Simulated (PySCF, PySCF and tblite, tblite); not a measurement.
# C6H6BrN: conformers and averaged spectra

Which conformers does C6H6BrN (`Nc1cccc(Br)c1`) populate, and what do their averaged NMR parameters look like?

Programs: PySCF 2.14.0 with density-fitted response routines of our own, and tblite 0.8.0. All values are computed, except where a source is named. Atoms count from 0 throughout.

### Step 1. The molecule as given

14 atoms, charge 0, multiplicity 1; geometry from: MMFF94s geometry.

Bonds of the start (Å): C1–C2 1.39, C1–C7 1.40, C2–C3 1.39, C2–H10 1.10, C3–C4 1.40, C3–H11 1.08, C4–C5 1.39, C4–H12 1.08, C5–Br6 1.89, C5–C7 1.38, C7–H13 1.09, N0–C1 1.37, N0–H8 1.01, N0–H9 1.02.

### Step 2. GFN2-xTB relaxation, conformer 1

Job settings and geometry (Å):

```
{"job": {"xc": "GFN2-xTB", "basis": "xTB", "kind": "relax"}, "charge": 0, "multiplicity": 1}
N     -2.237400    -0.609700     0.082800
C     -0.924500    -0.216900     0.009800
C     -0.563700     1.129100     0.033100
C      0.765700     1.537900    -0.018700
C      1.775100     0.569900    -0.044800
C      1.431700    -0.779600    -0.052900
Br     2.802900    -2.083800    -0.102500
C      0.105000    -1.171900    -0.006200
H     -2.496200    -1.586500     0.030200
H     -2.987600     0.082500     0.062000
H     -1.350600     1.892300     0.067000
H      1.014800     2.584400    -0.003800
H      2.811000     0.886100    -0.072200
H     -0.146800    -2.234300    -0.006000
```

On the command line:

```sh
OMP_NUM_THREADS=1 python ens_run.py task.json out
```

This one command runs the whole study; its stages follow in the order run.

The program printed:

```text
step      E/eV     max force
  0    -623.07579    1.125
  1    -623.10823    0.410
  2    -623.11739    0.249
  3    -623.12264    0.150
  4    -623.12364    0.113
  5    -623.12515    0.065
  6    -623.12565    0.059
  7    -623.12621    0.083
  8    -623.12672    0.072
  9    -623.12727    0.068
 10    -623.12779    0.072
 11    -623.12853    0.084
 12    -623.12980    0.134
 13    -623.13130    0.171
 14    -623.13307    0.138
 15    -623.13477    0.070
 16    -623.13559    0.067
 17    -623.13646    0.063
 18    -623.13698    0.047
 19    -623.13719    0.033
 20    -623.13719    0.033
 21    -623.13729    0.026
 22    -623.13749    0.027
 23    -623.13757    0.025
 24    -623.13769    0.028
 25    -623.13783    0.027
 26    -623.13800    0.036
 27    -623.13814    0.034
 28    -623.13826    0.026
 29    -623.13839    0.028
 30    -623.13852    0.030
 31    -623.13862    0.029
 32    -623.13868    0.022
 33    -623.13871    0.016
 34    -623.13875    0.017
 35    -623.13879    0.017
 36    -623.13882    0.018
 37    -623.13884    0.014
 38    -623.13887    0.012
 39    -623.13889    0.012
 40    -623.13890    0.009
 41    -623.13891    0.007
 42    -623.13892    0.006
 43    -623.13892    0.005
 44    -623.13892    0.004
 45    -623.13892    0.004
 46    -623.13893    0.005
 47    -623.13893    0.005
 48    -623.13893    0.004
```

The energy fell by 0.063 eV, and the atoms moved 0.05 Å (root mean square).

### Step 3. Shieldings, conformer 1: PBE0/pcSseg-1 in chloroform

Job settings and geometry (Å):

```
{"job": {"xc": "PBE0", "basis": "pcSseg-1", "solvent": "chloroform", "kind": "nmr", "pop": true}, "charge": 0, "multiplicity": 1}
N     -2.230510    -0.607470     0.189922
C     -0.919937    -0.217864     0.061757
C     -0.572629     1.135762     0.048730
C      0.751509     1.519818    -0.008432
C      1.765023     0.576169    -0.056775
C      1.412922    -0.761537    -0.045540
Br     2.785144    -2.087086    -0.119779
C      0.097261    -1.173099     0.011161
H     -2.455091    -1.557510    -0.053837
H     -2.936113     0.074535    -0.031967
H     -1.353949     1.880537     0.085699
H      1.003935     2.569398    -0.018255
H      2.800491     0.872253    -0.103851
H     -0.148734    -2.224381     0.019001
```

The program printed:

```text
coarse grid: 58368 points
cycle   1  E = -2860.1740909489  dE =  2.411e-01  |g| = 7.823e-01  |ddm| = 4.001e+00
cycle   2  E = -2860.1712205554  dE =  2.870e-03  |g| = 5.544e-01  |ddm| = 8.179e-01
cycle   3  E = -2860.2159804780  dE = -4.476e-02  |g| = 1.625e-01  |ddm| = 5.302e-01
cycle   4  E = -2860.2217248673  dE = -5.744e-03  |g| = 5.796e-02  |ddm| = 1.926e-01
cycle   5  E = -2860.2225421327  dE = -8.173e-04  |g| = 1.019e-02  |ddm| = 6.213e-02
cycle   6  E = -2860.2225690726  dE = -2.694e-05  |g| = 2.526e-03  |ddm| = 1.284e-02
cycle   7  E = -2860.2225704656  dE = -1.393e-06  |g| = 1.122e-03  |ddm| = 3.274e-03
final grid: 123552 points
cycle   8  E = -2860.2225530873  dE =  4.968e-07  |g| = 1.804e-03  |ddm| = 3.471e-03
cycle   9  E = -2860.2225515055  dE =  1.582e-06  |g| = 3.017e-03  |ddm| = 4.579e-03
cycle  10  E = -2860.2225539554  dE = -2.450e-06  |g| = 1.513e-04  |ddm| = 2.873e-03
cycle  11  E = -2860.2225539608  dE = -5.474e-09  |g| = 1.773e-05  |ddm| = 1.493e-04
cycle  12  E = -2860.2225539609  dE = -5.002e-11  |g| = 9.593e-06  |ddm| = 2.837e-05
converged SCF energy = -2860.2225539609

GIAO shielding tensors (ppm)
atom      isotropic    diamagn.    paramagn.     s11        s22        s33       span
  0 N      189.388     317.665    -128.277    151.637    167.291    249.235     97.598
  1 C       32.535     252.381    -219.846    -53.890      2.142    149.353    203.244
  2 C       70.773     252.599    -181.826    -15.401     59.991    167.728    183.129
  3 C       50.349     253.515    -203.166    -58.758     36.589    173.215    231.973
  4 C       62.938     248.605    -185.667    -30.218     62.735    156.297    186.516
  5 C       42.832     255.339    -212.507    -53.001     64.494    117.001    170.002
  6 Br    2035.658    3121.537   -1085.880   1524.212   1632.000   2950.761   1426.549
  7 C       66.911     249.120    -182.209    -12.352     69.061    144.023    156.375
  8 H       27.712      30.803      -3.090     20.662     26.820     35.655     14.993
  9 H       27.715      30.664      -2.949     20.819     26.052     36.274     15.455
 10 H       24.914      31.508      -6.594     21.209     25.460     28.074      6.865
 11 H       24.223      29.689      -5.466     21.005     25.093     26.571      5.566
 12 H       24.766      30.142      -5.376     20.085     24.337     29.876      9.791
 13 H       24.715      31.121      -6.406     19.269     23.381     31.494     12.225
```

It took 29 s on 1 thread of Arm Neoverse V2, shared host; peak memory 1 GiB.

In short: HOMO -6.11 eV, LUMO -0.38 eV; dipole 4.00 D.

### Step 4. Couplings, conformer 1: B3LYP/6-31G*+pcJ-1

Changed since step 3:

```diff
@@ -1,2 +1,2 @@
-{"job": {"xc": "PBE0", "basis": "pcSseg-1", "solvent": "chloroform", "kind": "nmr", "pop": true}, "charge": 0, "multiplicity": 1}
+{"job": {"xc": "B3LYP", "basis": {"default": "6-31G*", "H": "pcJ-1"}, "nuclei": ["H", "F", "P", "Si", "B"], "kind": "j"}, "charge": 0, "multiplicity": 1}
 N     -2.230510    -0.607470     0.189922
```

The program printed:

```text
coarse grid: 58368 points
cycle   1  E = -2860.8247278353  dE =  3.502e-01  |g| = 4.740e-01  |ddm| = 3.930e+00
cycle   2  E = -2860.8105971565  dE =  1.413e-02  |g| = 5.304e-01  |ddm| = 9.612e-01
cycle   3  E = -2860.8799087877  dE = -6.931e-02  |g| = 8.739e-02  |ddm| = 5.476e-01
cycle   4  E = -2860.8816836224  dE = -1.775e-03  |g| = 4.459e-02  |ddm| = 1.458e-01
cycle   5  E = -2860.8822147434  dE = -5.311e-04  |g| = 9.434e-03  |ddm| = 5.597e-02
cycle   6  E = -2860.8822396275  dE = -2.488e-05  |g| = 3.854e-03  |ddm| = 1.730e-02
cycle   7  E = -2860.8822417736  dE = -2.146e-06  |g| = 1.305e-03  |ddm| = 4.382e-03
final grid: 123552 points
cycle   8  E = -2860.8822135583  dE =  1.346e-06  |g| = 2.546e-03  |ddm| = 4.427e-03
cycle   9  E = -2860.8822076977  dE =  5.861e-06  |g| = 5.174e-03  |ddm| = 8.279e-03
cycle  10  E = -2860.8822154099  dE = -7.712e-06  |g| = 2.265e-04  |ddm| = 5.576e-03
cycle  11  E = -2860.8822154202  dE = -1.033e-08  |g| = 3.864e-05  |ddm| = 2.464e-04
cycle  12  E = -2860.8822154206  dE = -3.993e-10  |g| = 8.113e-06  |ddm| = 4.876e-05
converged SCF energy = -2860.8822154206

Indirect spin-spin couplings (Hz)
  i      j    bonds     total        FC       PSO       DSO        SD
  8 H    9 H    2      1.397     1.832     5.024    -5.459         -
  8 H   10 H    4     -0.546     0.138     1.440    -2.125         -
  8 H   12 H    6     -0.389     0.037     0.857    -1.283         -
  8 H   13 H    4      0.634    -0.219    -1.198     2.052         -
  9 H   10 H    4      0.438    -0.206    -1.145     1.789         -
  9 H   11 H    5     -0.232     0.023     0.626    -0.881         -
  9 H   12 H    6     -0.390    -0.004     0.848    -1.234         -
  9 H   13 H    4     -0.391     0.175     1.410    -1.976         -
 10 H   11 H    3      9.011     9.157     0.129    -0.275         -
 10 H   12 H    4      0.194     0.714     1.168    -1.689         -
 10 H   13 H    4      1.712     2.263     1.266    -1.817         -
 11 H   12 H    3      9.351     9.312     0.190    -0.152         -
 11 H   13 H    5     -0.297     0.287     1.192    -1.776         -
 12 H   13 H    4      1.154     1.850     1.207    -1.903         -
```

Wall time 28 s (1 thread of Arm Neoverse V2, shared host); peak memory 0.91 GiB.

Key values: HOMO -5.66 eV, LUMO -0.12 eV; dipole 3.32 D.

### Step 5. Boltzmann average: properties at PBE0/pcSseg-1 in chloroform

Job settings and geometry (Å):

```
{"job": {"study": "conf", "smiles": "Nc1cccc(Br)c1", "search": {"seed": 9040, "n_embed": 60, "ff_keep": 14, "window": 3.0, "nmax": 10, "temps": [200, 250, 298.15, 350, 400], "t_ref": 298.15, "order": 0.001}, "level": {"nmr": {"xc": "PBE0", "basis": "pcSseg-1", "solvent": "chloroform"}, "j": {"xc": "B3LYP", "basis": {"default": "6-31G*", "H": "pcJ-1"}, "nuclei": ["H", "F", "P", "Si", "B"]}}, "kind": "conf"}, "charge": 0, "multiplicity": 1}
N     -2.230510    -0.607470     0.189922
C     -0.919937    -0.217864     0.061757
C     -0.572629     1.135762     0.048730
C      0.751509     1.519818    -0.008432
C      1.765023     0.576169    -0.056775
C      1.412922    -0.761537    -0.045540
Br     2.785144    -2.087086    -0.119779
C      0.097261    -1.173099     0.011161
H     -2.455091    -1.557510    -0.053837
H     -2.936113     0.074535    -0.031967
H     -1.353949     1.880537     0.085699
H      1.003935     2.569398    -0.018255
H      2.800491     0.872253    -0.103851
H     -0.148734    -2.224381     0.019001
```

The program printed:

```text
conformer  sym    E(xTB)   E(DFT)   G(298.15 K)  weight  dipole/D
    1     C1      0.000    0.000    0.000   1.0000    3.997

mean shielding (ppm) by class
class atoms           200 K      250 K   298.15 K      350 K      400 K
  0 N  0            189.388    189.388    189.388    189.388    189.388
  1 C  1             32.535     32.535     32.535     32.535     32.535
  2 C  2             70.773     70.773     70.773     70.773     70.773
  3 C  3             50.349     50.349     50.349     50.349     50.349
  4 C  4             62.938     62.938     62.938     62.938     62.938
  5 C  5             42.832     42.832     42.832     42.832     42.832
  6 Br 6           2035.658   2035.658   2035.658   2035.658   2035.658
  7 C  7             66.911     66.911     66.911     66.911     66.911
  8 H  8,9           27.714     27.714     27.714     27.714     27.714
  9 H  10            24.914     24.914     24.914     24.914     24.914
 10 H  11            24.223     24.223     24.223     24.223     24.223
 11 H  12            24.766     24.766     24.766     24.766     24.766
 12 H  13            24.715     24.715     24.715     24.715     24.715
```

The search (ETKDG and KDG, MMFF94s, GFN2-xTB) embedded 60 structures, kept 1 distinct ones after the force field and 1 after xTB; 1 within 3.0 kcal/mol was carried on. Energies: PBE0/pcSseg-1 in chloroform with D3(BJ).

The conformers at 298 K:

```csv
no.,group,mirror pair,ΔE xTB,ΔE DFT,ΔG,weight (%),μ (D),H8–N0–C1–C2 (°),"A, B, C (GHz)"
1,C1,no,0.00,0.00,0.00,100.0,4.00,164,"3.34, 0.77, 0.62"
```

Energies in kcal/mol. ΔG holds xTB vibrations and rotation, symmetry numbers and mirror pairs.

Shifts against references run at the same level (¹³C TMS 187.6, ¹H TMS 31.70, ¹⁵N NH3 269.8 ppm of shielding), by class of atoms, at 298 K:

```
 atoms                           environment   average  measured
    C1      aromatic carbon bearing nitrogen     155.1         –
    C5       aromatic carbon bearing bromine     144.8     123.3
    C3                           aromatic CH     137.2         –
    C4                           aromatic CH     124.7         –
    C7                           aromatic CH     120.7         –
    C2                           aromatic CH     116.8         –
   H11            hydrogen on an aromatic CH      7.48         –
   H13            hydrogen on an aromatic CH      6.98         –
   H12            hydrogen on an aromatic CH      6.93         –
   H10            hydrogen on an aromatic CH      6.78         –
H8, H9  hydrogen on an aniline-type nitrogen      3.98         –
    N0                 aniline-type nitrogen      80.5         –
   Br6                   bromine bonded to C  2036 (σ)         –
```

Measured: solution, CDCl3; Viesser, Ducati, Tormena, Autschbach, PCCP 2018 (ESI).

Couplings (Hz, B3LYP/6-31G*+pcJ-1; one pair named for each class), from conformers that hold 100 % of the weight:

```csv
pair,bonds,average
H8–H9,2,1.4
H11–H12,3,9.3
H10–H11,3,9.0
H10–H13,4,1.7
H12–H13,4,1.1
```

Effective distances for nuclear Overhauser effects, ⟨r⁻⁶⟩^(−1/6) over all pairs of two classes (Å): H10···H11 2.46; H11···H12 2.47; H8···H10 2.66; H8···H13 2.66.

### Step 6. What came out

| quantity | value |
| --- | --- |
| conformers | 1; the first in weight is no. 1 (C1), 100 % at 298 K |
| root-mean-square dipole | 4.00 D |
| averaged ¹³C shifts (PBE0/pcSseg-1 in chloroform) | 155.1, 144.8, 137.2, 124.7, 120.7, 116.8 ppm |
| averaged ¹H shifts (PBE0/pcSseg-1 in chloroform) | 7.48, 6.98, 6.93, 6.78, 3.98 ppm |

The search found one conformer in the window, so the averages are its own values. Against 1 measured ¹³C shift the average misses by 21.5 ppm. Vibration is missing from the shifts, so part of that gap is not the functional's. Protons on O, N, S or Se exchange and bind to solvent, so their values hold for the lone molecule only. Spin-orbit coupling is left out, which matters at and beside the heavy atoms.
